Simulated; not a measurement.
**Molecular dynamics of Zn₈O₈F, charge -1**

input.yaml

```yaml
accuracy: low
crystal:
  lattice:
    - [-3.249308, -5.627967, 0.0]
    - [4.873962, -2.813983, 0.0]
    - [0.0, 0.0, 5.205709]
  atoms:
    - { symbol: Zn, position: [0.50156228, 0.33385242, 0.50624551] }
    - { symbol: Zn, position: [0.50743946, 0.66589876, -0.01498479] }
    - { symbol: O, position: [0.49089027, 0.67029904, 0.36056385] }
    - { symbol: O, position: [0.48031391, 0.32341749, 0.90179711] }
    - { symbol: Zn, position: [0.25039041, 0.83085758, 0.49453797] }
    - { symbol: Zn, position: [0.25058222, 0.14294998, 0.02058773] }
    - { symbol: O, position: [0.25052732, 0.16737306, 0.39896635] }
    - { symbol: O, position: [0.2502722, 0.82323852, 0.87158888] }
    - { symbol: Zn, position: [-0.00049504, 0.3338995, 0.5060396] }
    - { symbol: Zn, position: [-0.00693151, 0.66582395, -0.01515325] }
    - { symbol: O, position: [0.00990547, 0.67044848, 0.36037191] }
    - { symbol: O, position: [0.0207467, 0.32325838, 0.90181297] }
    - { symbol: Zn, position: [0.75034924, 0.83091395, 0.49229462] }
    - { symbol: Zn, position: [0.75051287, 0.19280545, 1.242e-05] }
    - { symbol: O, position: [0.75049978, 0.15543354, 0.37432159] }
    - { symbol: O, position: [0.75019643, 0.86628187, 0.8909308] }
    - { symbol: F, position: [0.7506324, 0.5040789, 0.66662754] }
total_charge: -1
basis:
  ecutwfc: 420.0
kpoints:
  mp_grid: { grid: [2, 2, 2] }
hamiltonian:
  xc: pbe
  pseudopotentials: { kind: paw, paw: { folder: soft_1 } }
scf:
  occupations: { method: fermi_dirac, width: 0.02 }
  lower_state_search: "off"
md:
  timestep: 1
  n_steps: 130
  ensemble: nvt_langevin
  temperature: 600.0
  initial_velocities: maxwell_boltzmann
  seed: 966267
  friction: 0.01
```

Launched with:

```bash
$ dft run input.yaml --threads 1 --pin off --max-ram 3072MiB --backend cpu --events-out ev --progress --plain --runs-dir out
```

It starts from a partly relaxed structure (largest force component 0.07 eV/Å).

Output, in part (step lines):

```
md step     0: t =     0.00 fs  T =   564.7 K  F+E_penalty+E_count = -31892.25508710 eV  E_kin = 1.240896 eV  (14 SCF iters)
md step     1: t =     1.00 fs  T =   552.3 K  F+E_penalty+E_count = -31892.25045892 eV  E_kin = 1.213589 eV  (8 SCF iters)
md step     2: t =     2.00 fs  T =   572.1 K  F+E_penalty+E_count = -31892.23621015 eV  E_kin = 1.257211 eV  (8 SCF iters)
md step     3: t =     3.00 fs  T =   537.2 K  F+E_penalty+E_count = -31892.21234825 eV  E_kin = 1.180387 eV  (8 SCF iters)
md step     4: t =     4.00 fs  T =   502.9 K  F+E_penalty+E_count = -31892.18029654 eV  E_kin = 1.105134 eV  (8 SCF iters)
md step     5: t =     5.00 fs  T =   499.8 K  F+E_penalty+E_count = -31892.14163420 eV  E_kin = 1.098240 eV  (5 SCF iters)
md step     6: t =     6.00 fs  T =   458.2 K  F+E_penalty+E_count = -31892.09848707 eV  E_kin = 1.006943 eV  (5 SCF iters)
md step     7: t =     7.00 fs  T =   420.3 K  F+E_penalty+E_count = -31892.05336286 eV  E_kin = 0.923549 eV  (5 SCF iters)
[... lines left out ...]
md step   129: t =   129.00 fs  T =   401.2 K  F+E_penalty+E_count = -31891.29015332 eV  E_kin = 0.881706 eV  (6 SCF iters)
md step   130: t =   130.00 fs  T =   391.8 K  F+E_penalty+E_count = -31891.26135265 eV  E_kin = 0.860901 eV  (8 SCF iters)
```

The steps, from the saved trajectory:

| time (fs) | T (K) | potential energy less start (eV) |
| --- | --- | --- |
| 0.0 | 565 | 0.000 |
| 4.0 | 503 | 0.075 |
| 8.0 | 401 | 0.249 |
| 12.0 | 334 | 0.440 |
| 16.0 | 318 | 0.581 |
| 20.0 | 365 | 0.644 |
| 24.0 | 356 | 0.649 |
| 28.0 | 350 | 0.660 |
| 32.0 | 326 | 0.685 |
| 36.0 | 345 | 0.686 |
| 40.0 | 352 | 0.689 |
| 44.0 | 394 | 0.708 |
| 48.0 | 387 | 0.749 |
| 52.0 | 325 | 0.797 |
| 56.0 | 327 | 0.831 |
| 60.0 | 410 | 0.856 |
| 64.0 | 357 | 0.885 |
| 68.0 | 316 | 0.918 |
| 72.0 | 343 | 0.944 |
| 76.0 | 291 | 0.994 |
| 80.0 | 260 | 1.012 |
| 84.0 | 355 | 0.990 |
| 88.0 | 404 | 0.924 |
| 92.0 | 484 | 0.817 |
| 96.0 | 545 | 0.743 |
| 100.0 | 542 | 0.744 |
| 104.0 | 460 | 0.820 |
| 108.0 | 513 | 0.859 |
| 112.0 | 520 | 0.829 |
| 116.0 | 468 | 0.784 |
| 120.0 | 477 | 0.777 |
| 124.0 | 477 | 0.827 |
| 128.0 | 409 | 0.931 |

The run went to its last step. The mean temperature of the second half is 29 % below the set value. A run of 0.13 ps of so small a system gives no equilibrium averages. Limits of this set-up: coarse k mesh, low accuracy level, charged cell in a uniform background, uncorrected.

Mean squared displacements from the first frame to the last, about the centre of mass: Zn 0.02 Å², O 0.02 Å², F 0.01 Å².

Last frame:

```xyz
17
Lattice="-3.2493 -5.6280 0.0000 4.8740 -2.8140 0.0000 0.0000 0.0000 5.2057" Properties=species:S:1:pos:R:3
Zn 0.104 -3.678 2.482
Zn 1.615 -4.664 -0.156
O 1.654 -4.673 1.690
O 0.103 -3.428 4.441
Zn 3.115 -3.704 2.405
Zn -0.176 -1.498 -0.061
O -0.036 -1.637 1.796
O 3.126 -3.607 4.325
Zn 1.621 -0.765 2.525
Zn 3.293 -1.764 -0.044
O 3.121 -1.901 1.796
O 1.579 -0.795 4.479
Zn 1.555 -6.612 2.490
Zn -1.308 -4.599 -0.082
O -1.677 -4.517 1.781
O 1.856 -6.604 4.550
F -0.020 -5.472 3.409
```

Time of the run: 18 min on 1 thread of Arm Neoverse V1, with other jobs on the host, peak memory 0.56 GiB.
